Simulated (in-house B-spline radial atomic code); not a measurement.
**Cl¹¹⁺: ionisation energy by several methods**

How far do functionals differ on the ionisation energy of Cl¹¹⁺? Each run solves Cl¹¹⁺ and then the next ion ([He] 2s2 2p1).

Method: non-relativistic, several functionals, spin-polarised; spherical all-electron atom at the radial basis limit. Code: in-house B-spline radial atomic code version 1.

### 1 The atom as given

| Property | Result |
| --- | --- |
| element | chlorine (Z = 17) |
| charge | +11 |
| electrons | 6 |
| configuration | [He] 2s2 2p2 |
| nucleus | point |

Outer shells as boxes (Hund's rule):

[He] 2s2 2p2
```
[He] core
2s [↑↓]
2p [↑ ][↑ ][  ]
```

Where spins are not typed, each open shell is filled with up spins first.

### 2 RPBE, a GGA

The run's settings:

```ini
Z = 17
electrons = 6.0
configuration = [He] 2s2 2p2
hamiltonian = nr
method = rpbe,pbe
spin_polarised = True
```

Main fields of the result record, rounded:

```text
status: converged
scf [iteration, energy, orbital gradient]:
  - [1, -378.987689392, 0.882]
  - [2, -381.33038072, 0.0753]
  - [3, -381.350018585, 0.0339]
  - [4, -381.353978501, 0.0154]
  - [5, -381.354957501, 0.00156]
  - [6, -381.354969061, 2.21e-05]
  - [7, -381.354969062, 4.29e-07]
  - [8, -381.354969062, 8.97e-09]
energy [hartree]: {"total": -381.354969062, "kinetic": 381.184604385, "nuclear": -811.497361528, "coulomb": 66.4622585827, "xc": -17.5044705015}
orbitals [hartree, bohr; first row names the columns]:
  - ["name", "occ", "eps", "<r>", "<r^2>", "<1/r>", "r_max", "density_at_nucleus", "spin_orbit_zeta"]
  - ["1s up", 1.0, -117.31865, 0.091069, 0.01113, 16.592, 0.059845, 1491.8, "-"]
  - ["1s down", 1.0, -117.09236, 0.090865, 0.011075, 16.62, 0.059786, 1496.5, "-"]
  - ["2s up", 1.0, -22.247967, 0.40186, 0.18933, 3.677, 0.34122, 145.52, "-"]
  - ["2s down", 1.0, -21.773451, 0.4057, 0.19304, 3.6308, 0.3434, 141.36, "-"]
  - ["2p up", 2.0, -20.637411, 0.35146, 0.14995, 3.6073, 0.27545, "-", 0.054888]
sum_r [bohr^k]: {"-1": 47.73514, "1": 1.692412, "2": 0.704466}
density_at_nucleus [bohr^-3]: 3275.19
spin_density_at_nucleus [bohr^-3]: -0.59178
mass_velocity [hartree]: -5.979863
darwin [hartree]: 4.657319
radius_at_0.001 [bohr]: 1.18
radius_enclosing [bohr]: {"0.5": 0.2602, "0.9": 0.5381, "0.99": 0.8074}
slater [hartree]:
  F0(2s up,2s up): 2.248
  F0(2s up,2s down): 2.2374
  F0(2s up,2p up): 2.382
  G1(2s up,2p up): 1.3706
  F0(2s down,2s down): 2.2269
  F0(2s down,2p up): 2.3692
  F0(2p up,2p up): 2.5908
  F2(2p up,2p up): 1.2351
ionisation_energy [hartree]: 21.770453
```

Wall time 0.06 s (1 thread, shared host).

The run also solves the next ion with the same method; the record keeps the difference, ionisation_energy. radius_at_0.001 is where the density falls to 0.001 electrons per bohr³.

Radial density 4πr²n(r) and radial functions P(r) = rR(r):

```tsv
r (bohr)	4πr²n	2s down	2p up
0.00458	0.7386	0.1784	0.0037
0.00619	1.277	0.2345	0.0067
0.00837	2.168	0.3052	0.0119
0.0113	3.576	0.3913	0.0212
0.0153	5.721	0.4931	0.0376
0.0207	8.714	0.6044	0.0658
0.0280	12.44	0.7123	0.1134
0.0379	16.28	0.7927	0.1914
0.0513	18.96	0.8060	0.3143
0.0693	18.93	0.7005	0.4960
0.0938	15.63	0.4209	0.7483
0.127	10.92	-0.0576	1.0595
0.172	8.401	-0.6844	1.3802
0.232	9.481	-1.2883	1.6089
0.314	10.83	-1.6421	1.6241
0.424	8.439	-1.5458	1.3512
0.574	3.706	-1.0563	0.8658
0.776	0.7904	-0.4957	0.3961
1.05	0.06421	-0.1415	0.1144
1.42	0.001437	-0.0210	0.0177
```

On the record's full grid the radial density has clear maxima near r = 0.060, 0.31 bohr.

X-ray form factor of the spherical density:

```tsv
sinθ/λ (1/Å)	f (electrons)
0	6.000
0.1	5.948
0.2	5.798
0.3	5.559
0.4	5.251
0.6	4.506
0.8	3.729
1	3.038
1.4	2.088
1.8	1.616
2.5	1.265
4	0.791
6	0.370
```

### 3 LDA (VWN5)

The run's settings:

```ini
Z = 17
electrons = 6.0
configuration = [He] 2s2 2p2
hamiltonian = nr
method = lda,vwn
spin_polarised = True
```

From the record:

```text
status: converged
iterations: 7
energy [hartree]: {"total": -379.887900221, "kinetic": 379.487812954, "nuclear": -809.733104921, "coulomb": 66.3616532476, "xc": -16.0042615018}
orbitals [hartree, bohr; first row names the columns]:
  - ["name", "occ", "eps", "<r>"]
  - ["1s up", 1.0, -116.92921, 0.091341]
  - ["1s down", 1.0, -116.65871, 0.091148]
  - ["2s up", 1.0, -22.177101, 0.40285]
  - ["2s down", 1.0, -21.719636, 0.4064]
  - ["2p up", 2.0, -20.621491, 0.35138]
sum_r [bohr^k]: {"-1": 47.63136, "1": 1.694482, "2": 0.7060681}
ionisation_energy [hartree]: 21.7575414
```

Run time: 0.06 s. Hardware: 1 thread, shared host.

### 4 OLYP, a GGA

The run's settings:

```ini
Z = 17
electrons = 6.0
configuration = [He] 2s2 2p2
hamiltonian = nr
method = optx,lyp
spin_polarised = True
```

From the record:

```text
status: converged
iterations: 8
energy [hartree]: {"total": -381.347404085, "kinetic": 381.152370853, "nuclear": -811.482270607, "coulomb": 66.4851534091, "xc": -17.5026577393}
orbitals [hartree, bohr; first row names the columns]:
  - ["name", "occ", "eps", "<r>"]
  - ["1s up", 1.0, -117.30454, 0.09109]
  - ["1s down", 1.0, -117.08694, 0.090802]
  - ["2s up", 1.0, -22.295453, 0.40139]
  - ["2s down", 1.0, -21.77348, 0.40583]
  - ["2p up", 2.0, -20.685145, 0.35116]
sum_r [bohr^k]: {"-1": 47.73425, "1": 1.691434, "2": 0.703562}
ionisation_energy [hartree]: 21.8097942
```

Run time: 0.07 s. Hardware: 1 thread, shared host.

### 5 The ladder

| method | rung | total energy (hartree) | ΔSCF (eV) | −ε highest (eV) | ΔSCF less tabulated (eV) |
| --- | --- | --- | --- | --- | --- |
| LDA (VWN5) | LDA | -379.8879 | 592.05 | 561.14 (2p up) | +0.47 |
| RPBE | GGA | -381.3550 | 592.40 | 561.57 (2p up) | +0.82 |
| OLYP | GGA | -381.3474 | 593.47 | 562.87 (2p up) | +1.89 |

What this shows: Tables give 591.58 ± 0.19 eV (semi-empirical; NIST Atomic Spectra Database) for the ionisation energy. LDA (VWN5) misses by +0.47 eV, the least, and OLYP by +1.89 eV (0.32 %), the most. These runs lack relativity altogether, which can outweigh the gaps between the methods, so the nearest may be so by luck. Open shells are averaged (over orientations, and over spins where the run is restricted), while tables refer to the lowest levels. For the semilocal functionals minus the highest level recovers only 95 % of their own ΔSCF value, a mark of self-interaction.

Members of this set that are not shown: 4 used exact exchange with fractional occupations of an open shell, which is unsound here.

Cost against accuracy (CPU time on one thread of a shared host; * marks runs that also wrote radial tables):

| method | CPU time | miss (eV) |
| --- | --- | --- |
| LDA (VWN5)* | 0.06 s | +0.47 |
| RPBE* | 0.06 s | +0.82 |
| OLYP* | 0.07 s | +1.89 |
